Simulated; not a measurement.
**BeBH3 (singlet): correlated methods under varied settings at distance B1–Be2 = 1.670 Å**

Aim: run BeBH3 (singlet) at one geometry under a spread of methods and options, and see what each costs and gives.

The runs use an electronic-structure code, Gaussian basis; the settings change from run to run.

18 further runs of the same task are left out: 4 for a mislabelled method, 10 that didn't finish, 4 set aside as unsound or not needed.

## (1) The system

The geometry derives from a PBE0/def2-TZVP stationary point (not a proven minimum). One bond is set to the value named and the two fragments are kept rigid.

5 atoms, charge 0, spin multiplicity 1.

Atoms are counted from 1 here; the program's logs count them from 0.

Bond lengths: B1–Be2 1.670 Å, B1–H3 1.202 Å, B1–H4 1.202 Å, Be2–H5 1.341 Å. Angles: Be2–B1–H3 123.4°, Be2–B1–H4 123.4°, H3–B1–H4 113.2°, B1–Be2–H5 180.0°.

## (2) BCCD on RHF/6-31G*

in.yaml reads:

```yaml
crystal:
  periodic: [false, false, false]
  atoms:
    - {symbol: B, position_ang: [0.000000, 0.000000, 0.733193]}
    - {symbol: Be, position_ang: [0.000000, 0.000000, -0.936807]}
    - {symbol: H, position_ang: [0.000000, 1.003181, 1.395049]}
    - {symbol: H, position_ang: [0.000000, -1.003180, 1.395049]}
    - {symbol: H, position_ang: [0.000000, 0.000000, -2.278036]}
basis:
  gaussian: {orbitals: "6-31G*", point_charges: [{charge: 1.00, position_ang: [4.439, 0.991, 0.056]}]}
magnetization: {spin_polarized: false}
correlation: {method: bccd, electrons: outside_noble_gas}
scf: {omitted_lower_state_checks: [cluster_reference]}
```

Run with:

```console
$ dft run in.yaml --threads 1 --pin off --events-out ev --progress --plain --max-ram 2393MiB
```

Log:

```text
Functional definition: HF
  name "HF"
  cite "Fock, Z. Phys. 61, 126 (1930) doi:10.1007/BF01340294"
  parent pbe
  exchange = exact_x
  correlation = 0
these checks for a lower state are left out or cut short: cluster_reference
376 factors; integrals over basis functions are off by at most 8.7e-4 eV
mean field evaluation 1: about -1114.3940 eV, gradient 1.2e1 eV
mean field evaluation 2: about -1114.3936 eV, gradient 1.2e1 eV
mean field evaluation 4: about -1115.0716 eV, gradient 3.0e-1 eV
mean field evaluation 8: about -1115.0719 eV, gradient 7.3e-4 eV
mean field -1115.07188066 eV, -40.9781357915 hartree, gradient 2.7e-6 eV, S^2 0.000000; 0 other end points of the search recorded, 0 dependent functions left out
2 core orbitals not correlated: weight in the atoms' cores, before any rotation towards them, 1.000 or more for the frozen orbitals, at most 0.000 for the correlated occupied ones
reference -1115.07188066 eV, -40.9781357915 hartree; 4, 4 occupied and 30, 30 virtual orbitals, 376 factors
second order -2.87711203 eV of doubles, -0.00000000 eV of singles
cycle   1  -3.43029527 eV  change   -5.5e-1 eV  update   5.7e-2
cycle   2  -3.64452513 eV  change   -2.1e-1 eV  update   2.2e-2
cycle   3  -3.65472194 eV  change   -1.0e-2 eV  update   6.5e-3
cycle   4  -3.65386906 eV  change    8.5e-4 eV  update   2.4e-3
cycle   5  -3.65421945 eV  change   -3.5e-4 eV  update   9.0e-4
cycle   6  -3.65438837 eV  change   -1.7e-4 eV  update   3.5e-4
cycle   7  -3.65441435 eV  change   -2.6e-5 eV  update   1.4e-4
cycle   8  -3.65443726 eV  change   -2.3e-5 eV  update   4.7e-5
cycle   9  -3.65443474 eV  change    2.5e-6 eV  update   2.3e-5
cycle  10  -3.65443161 eV  change    3.1e-6 eV  update   1.2e-5
cycle  11  -3.65443215 eV  change   -5.4e-7 eV  update   6.4e-6
Total energy: -1118.72631281 eV, -41.1124336959 hartree
Checks for a lower state left out: cluster_reference
```

Run time: 0.27 s. Hardware: 1 thread of Arm Neoverse V1, shared host.

From the report: correlation -3.6544 eV; largest double amplitude 0.05.

## (3) BCCD on RHF/def2-SVP

Edit in.yaml of step 2 so:

```diff
@@ -9,5 +9,5 @@
 basis:
-  gaussian: {orbitals: "6-31G*", point_charges: [{charge: 1.00, position_ang: [4.439, 0.991, 0.056]}]}
+  gaussian: {orbitals: def2-SVP}
 magnetization: {spin_polarized: false}
-correlation: {method: bccd, electrons: outside_noble_gas}
-scf: {omitted_lower_state_checks: [cluster_reference]}
+hamiltonian: {pseudopotentials: {relativity: scalar}}
+correlation: {method: bccd, electrons: valence}
```

Launched as before.

Log, cut to the lines that bear on the results:

```text
Functional definition: HF
  name "HF"
  cite "Fock, Z. Phys. 61, 126 (1930) doi:10.1007/BF01340294"
  parent pbe
[...]
429 factors; integrals over basis functions are off by at most 7.5e-4 eV
[...]
mean field -1114.51296246 eV, -40.9575959265 hartree, gradient 5.0e-6 eV, S^2 0.000000; 0 other end points of the search recorded, 0 dependent functions left out
1 core orbitals not correlated: weight in the atoms' cores, before any rotation towards them, 1.000 or more for the frozen orbitals, at most 0.000 for the correlated occupied ones
reference -1114.51296246 eV, -40.9575959265 hartree; 5, 5 occupied and 32, 32 virtual orbitals, 429 factors
second order -3.18536559 eV of doubles, -0.00000000 eV of singles
cycle   1  -3.80307950 eV  change   -6.2e-1 eV  update   5.5e-2
[...]
cycle   9  -4.02833646 eV  change    7.9e-6 eV  update   9.7e-6
Total energy: -1118.54129892 eV, -41.1056345609 hartree
Relativity: scalar
```

It took 0.36 s on 1 thread of Arm Neoverse V1, shared host.

From the report: correlation -4.0283 eV; largest double amplitude 0.04.

## (4) CASSCF(6,5)/STO-3G

Edit in.yaml of step 3 so:

```diff
@@ -9,5 +9,4 @@
 basis:
-  gaussian: {orbitals: def2-SVP}
-magnetization: {spin_polarized: false}
-hamiltonian: {pseudopotentials: {relativity: scalar}}
-correlation: {method: bccd, electrons: valence}
+  gaussian: {orbitals: STO-3G}
+correlation: {active_space: {window: {electrons: 6, orbitals: 5}, states: [{multiplicity: 1, weights: [0.5, 1, 1]}]}}
+scf: {lower_state_search: off}
```

Same command.

Log, cut to the lines that bear on the results:

```text
Functional definition: HF
  name "HF"
  cite "Fock, Z. Phys. 61, 126 (1930) doi:10.1007/BF01340294"
  parent pbe
[...]
207 factors; integrals over basis functions are off by at most 6.7e-8 eV
[...]
mean field -1101.21917795 eV, -40.4690583564 hartree, gradient 7.7e-7 eV, S^2 0.000000; 0 other end points of the search recorded, 0 dependent functions left out
reference -1101.21917795 eV, -40.4690583564 hartree; 6, 6 occupied and 7, 7 virtual orbitals, 207 factors
state -1101.62955202 eV, -40.4841393253 hartree
state -1096.78450444 eV, -40.3060871109 hartree
state -1094.94411369 eV, -40.2384539983 hartree
Total energy: -1097.01735766 eV, -40.3146443088 hartree
Checks for a lower state left out: stability, starts, cluster_reference, orbital_swaps, neighbouring_geometries, increment
```

Run time: 0.09 s. Hardware: 1 thread of Arm Neoverse V1, shared host.

From the report: 100 determinants; active occupations (of the averaged states) 1.99, 1.59, 1.59, 0.80, 0.02.

## (5) CASSCF(2,8)/cc-pVDZ

Edit in.yaml of step 4 so:

```diff
@@ -9,4 +9,4 @@
 basis:
-  gaussian: {orbitals: STO-3G}
-correlation: {active_space: {window: {electrons: 6, orbitals: 5}, states: [{multiplicity: 1, weights: [0.5, 1, 1]}]}}
+  gaussian: {orbitals: cc-pVDZ}
+correlation: {active_space: {window: {electrons: 2, orbitals: 8}}}
 scf: {lower_state_search: off}
```

Launched as before.

Log:

```text
Functional definition: HF
  name "HF"
  cite "Fock, Z. Phys. 61, 126 (1930) doi:10.1007/BF01340294"
  parent pbe
  exchange = exact_x
  correlation = 0
these checks for a lower state are left out or cut short: stability, starts, cluster_reference, orbital_swaps, neighbouring_geometries, increment
389 factors; integrals over basis functions are off by at most 1.2e-3 eV
mean field evaluation 1: about -1114.5556 eV, gradient 1.1e1 eV
mean field evaluation 2: about -1114.5866 eV, gradient 1.1e1 eV
mean field evaluation 4: about -1115.2615 eV, gradient 2.6e-1 eV
mean field evaluation 8: about -1115.2616 eV, gradient 6.5e-4 eV
mean field -1115.26160163 eV, -40.9851079086 hartree, gradient 4.0e-6 eV, S^2 0.000000; 0 other end points of the search recorded, 0 dependent functions left out
reference -1115.26160163 eV, -40.9851079086 hartree; 6, 6 occupied and 37, 37 virtual orbitals, 389 factors
state -1116.07195530 eV, -41.0148878566 hartree
Total energy: -1116.07195530 eV, -41.0148878566 hartree
Checks for a lower state left out: stability, starts, cluster_reference, orbital_swaps, neighbouring_geometries, increment
```

Wall time 0.9 s (1 thread of Arm Neoverse V1, shared host).

From the report: 64 determinants; active occupations 1.94, 0.04, 0.01, 0.01, 0.00, 0.00, 0.00, 0.00.

## (6) BCCD on RHF/def2-SVPD

Edit in.yaml of step 5 so:

```diff
@@ -9,4 +9,5 @@
 basis:
-  gaussian: {orbitals: cc-pVDZ}
-correlation: {active_space: {window: {electrons: 2, orbitals: 8}}}
-scf: {lower_state_search: off}
+  gaussian: {orbitals: def2-SVPD}
+magnetization: {spin_polarized: false}
+correlation: {method: bccd, electrons: all}
+accuracy: high
```

Same command.

Log, cut to the lines that bear on the results:

```text
Functional definition: HF
  name "HF"
  cite "Fock, Z. Phys. 61, 126 (1930) doi:10.1007/BF01340294"
  parent pbe
[...]
1145 factors; integrals over basis functions are off by at most 3.1e-9 eV
[...]
mean field -1114.31320937 eV, -40.9502551359 hartree, gradient 9.8e-9 eV, S^2 0.000000; 0 other end points of the search recorded, 0 dependent functions left out
reference -1114.31320937 eV, -40.9502551359 hartree; 6, 6 occupied and 50, 50 virtual orbitals, 1145 factors
second order -3.41851180 eV of doubles, -0.00000000 eV of singles
cycle   1  -4.05473558 eV  change   -6.4e-1 eV  update   5.7e-2
[...]
cycle  21  -4.28800642 eV  change   1.9e-10 eV  update  6.8e-10
Total energy: -1118.60121579 eV, -41.1078364652 hartree
```

Run time: 2.1 s. Hardware: 1 thread of Arm Neoverse V1, shared host.

From the report: correlation -4.2880 eV; largest double amplitude 0.03.

## (7) CCSDT(Q)/B on RHF/6-31G*

Edit in.yaml of step 6 so:

```diff
@@ -9,5 +9,5 @@
 basis:
-  gaussian: {orbitals: def2-SVPD}
+  gaussian: {orbitals: "6-31G*"}
 magnetization: {spin_polarized: false}
-correlation: {method: bccd, electrons: all}
-accuracy: high
+correlation: {method: ccsdt_q_b, electrons: valence}
+scf: {omitted_lower_state_checks: [cluster_reference]}
```

Same command.

Log, cut to the lines that bear on the results:

```text
Functional definition: HF
  name "HF"
  cite "Fock, Z. Phys. 61, 126 (1930) doi:10.1007/BF01340294"
  parent pbe
[...]
660 factors; integrals over basis functions are off by at most 2.2e-7 eV
[...]
mean field -1115.17969501 eV, -40.9820978958 hartree, gradient 2.8e-6 eV, S^2 0.000000; 0 other end points of the search recorded, 0 dependent functions left out
1 core orbitals not correlated: weight in the atoms' cores, before any rotation towards them, 1.000 or more for the frozen orbitals, at most 0.000 for the correlated occupied ones
reference -1115.17969501 eV, -40.9820978958 hartree; 5, 5 occupied and 30, 30 virtual orbitals, 660 factors
second order -2.96938333 eV of doubles, -0.00000000 eV of singles
cycle   1  -3.51860116 eV  change   -5.5e-1 eV  update   6.0e-2
[...]
cycle  14  -3.83977591 eV  change   -1.2e-6 eV  update   1.0e-6
perturbative correction -0.00222373 eV, -0.0000817207 hartree
Total energy: -1119.02169466 eV, -41.1232887786 hartree
Checks for a lower state left out: cluster_reference
```

Wall time 3.7 s (1 thread of Arm Neoverse V1, shared host).

From the report: correlation -3.8420 eV; T1 0.010; largest double amplitude 0.05.

## (8) HF/cc-pVDZ

Edit in.yaml of step 7 so:

```diff
@@ -9,5 +9,5 @@
 basis:
-  gaussian: {orbitals: "6-31G*"}
+  gaussian: {orbitals: cc-pVDZ}
 magnetization: {spin_polarized: false}
-correlation: {method: ccsdt_q_b, electrons: valence}
-scf: {omitted_lower_state_checks: [cluster_reference]}
+hamiltonian: {xc: hf}
+output: {orbitals: {seedname: orbitals}}
```

Launched as before.

Log:

```text
Functional definition: HF
  name "HF"
  cite "Fock, Z. Phys. 61, 126 (1930) doi:10.1007/BF01340294"
  parent pbe
  exchange = exact_x
  correlation = 0
575 factors; their error is unknown
mean field evaluation 1: about -1114.6041 eV, gradient 1.1e1 eV
mean field evaluation 2: about -1115.2172 eV, gradient 2.9e0 eV
mean field evaluation 4: about -1115.2665 eV, gradient 2.5e-1 eV
mean field evaluation 8: about -1115.2616 eV, gradient 3.1e-5 eV
mean field -1115.26161176 eV, -40.9851082806 hartree, gradient 3.1e-5 eV, S^2 0.000000; 0 other end points of the search recorded, 0 dependent functions left out
reference -1115.26161176 eV, -40.9851082806 hartree; 6, 6 occupied and 37, 37 virtual orbitals, 575 factors
Total energy: -1115.26161176 eV, -40.9851082806 hartree
```

Wall time 0.12 s (1 thread of Arm Neoverse V1, shared host).

## (9) CCSDT(Q)/B/def2-mTZVP

Edit in.yaml of step 8 so:

```diff
@@ -9,5 +9,5 @@
 basis:
-  gaussian: {orbitals: cc-pVDZ}
+  gaussian: {orbitals: def2-mTZVP}
 magnetization: {spin_polarized: false}
-hamiltonian: {xc: hf}
-output: {orbitals: {seedname: orbitals}}
+hamiltonian: {xc: {name: PBE0}}
+correlation: {method: ccsdt_q_b, electrons: valence}
```

The command is unchanged.

Log, cut to the lines that bear on the results:

```text
Functional definition: PBE0
  name "PBE0"
  cite "Adamo & Barone, J. Chem. Phys. 110, 6158 (1999) doi:10.1063/1.478522"
  cite "Perdew, Burke & Ernzerhof, Phys. Rev. Lett. 77, 3865 (1996) doi:10.1103/PhysRevLett.77.3865"
  parent pbe
[...]
723 factors; integrals over basis functions are off by at most 2.6e-7 eV
[...]
mean field -1122.01170343 eV, -41.2331695742 hartree, gradient 1.6e-6 eV, S^2 0.000000; 0 other end points of the search recorded, 0 dependent functions left out
1 core orbitals not correlated: weight in the atoms' cores, before any rotation towards them, 1.000 or more for the frozen orbitals, at most 0.000 for the correlated occupied ones
reference -1115.19089850 eV, -40.9825096163 hartree; 5, 5 occupied and 33, 33 virtual orbitals, 723 factors
second order -3.08052562 eV of doubles, -0.09290965 eV of singles
cycle   1  -3.64990476 eV  change   -4.8e-1 eV  update   5.6e-2
[...]
cycle  14  -3.93754744 eV  change   -4.9e-7 eV  update   8.7e-7
perturbative correction -0.00196702 eV, -0.0000722868 hartree
Total energy: -1119.13041297 eV, -41.1272841026 hartree
```

Wall time 6 s (1 thread of Arm Neoverse V1, shared host).

From the report: correlation -3.9395 eV; T1 0.008; largest double amplitude 0.04. The orbitals are Kohn-Sham ones, so correlation energy and T1 don't compare with those on Hartree-Fock orbitals.

## (10) CCSDT(Q)/B on RHF/cc-pVDZ

Edit in.yaml of step 9 so:

```diff
@@ -9,5 +9,5 @@
 basis:
-  gaussian: {orbitals: def2-mTZVP}
+  gaussian: {orbitals: cc-pVDZ}
 magnetization: {spin_polarized: false}
-hamiltonian: {xc: {name: PBE0}}
-correlation: {method: ccsdt_q_b, electrons: valence}
+correlation: {method: ccsdt_q_b, electrons: outside_noble_gas}
+scf: {lower_state_search: light}
```

Same command.

Log, cut to the lines that bear on the results:

```text
Functional definition: HF
  name "HF"
  cite "Fock, Z. Phys. 61, 126 (1930) doi:10.1007/BF01340294"
  parent pbe
[...]
774 factors; integrals over basis functions are off by at most 2.0e-7 eV
[...]
mean field -1115.26161941 eV, -40.9851085620 hartree, gradient 3.7e-6 eV, S^2 0.000000; 0 other end points of the search recorded, 0 dependent functions left out
2 core orbitals not correlated: weight in the atoms' cores, before any rotation towards them, 1.000 or more for the frozen orbitals, at most 0.000 for the correlated occupied ones
reference -1115.26161941 eV, -40.9851085620 hartree; 4, 4 occupied and 37, 37 virtual orbitals, 774 factors
second order -3.33614403 eV of doubles, -0.00000000 eV of singles
cycle   1  -4.00198373 eV  change   -6.7e-1 eV  update   6.3e-2
[...]
cycle  14  -4.34689677 eV  change   -7.9e-7 eV  update   9.9e-7
perturbative correction -0.00278403 eV, -0.0001023111 hartree
Total energy: -1119.61130021 eV, -41.1449563830 hartree
```

Run time: 6.5 s. Hardware: 1 thread of Arm Neoverse V1, shared host.

From the report: correlation -4.3497 eV; T1 0.008; largest double amplitude 0.05.

## (11) All runs side by side

Where basis and cores are those of an earlier RCCSDT(Q)/cc-pVDZ run (-1119.6113 eV), and the state is the same kind, the miss against it is given.

| level | correlated | functions | energy (eV) | from RCCSDT(Q) (meV) | time |
| --- | --- | --- | --- | --- | --- |
| BCCD on RHF/6-31G* (beside a point charge) | outside noble gas | 36 | -1118.7263 |  | 0.27 s |
| BCCD on RHF/def2-SVP (relativity set) | valence | 38 | -1118.5413 |  | 0.36 s |
| CASSCF(6,5)/STO-3G (mean of several states) |  | 13 | -1097.0174 |  | 0.09 s |
| CASSCF(2,8)/cc-pVDZ |  | 43 | -1116.0720 | 3539.4 | 0.9 s |
| BCCD on RHF/def2-SVPD | all | 56 | -1118.6012 |  | 2.1 s |
| CCSDT(Q)/B on RHF/6-31G* | valence | 36 | -1119.0217 |  | 3.7 s |
| HF/cc-pVDZ |  | 43 | -1115.2616 | 4349.7 | 0.12 s |
| CCSDT(Q)/B/def2-mTZVP (on PBE0 orbitals) | valence | 39 | -1119.1304 |  | 6 s |
| CCSDT(Q)/B on RHF/cc-pVDZ | outside noble gas | 43 | -1119.6113 | 0.0 | 6.5 s |

## (12) Outcome

| quantity | value |
| --- | --- |
| runs | 9 |
| quickest | CASSCF(6,5)/STO-3G (mean of several states), 0.09 s |
| slowest | CCSDT(Q)/B on RHF/cc-pVDZ, 6.5 s |

Total energies in different bases, with other cores or another treatment of relativity can't be set against each other. CCSDT(Q)/B on RHF/cc-pVDZ took 73 times as long as CASSCF(6,5)/STO-3G (mean of several states); the jobs differ in more than the method. Hartree-Fock, CASSCF and CASCI lack dynamic correlation by design.
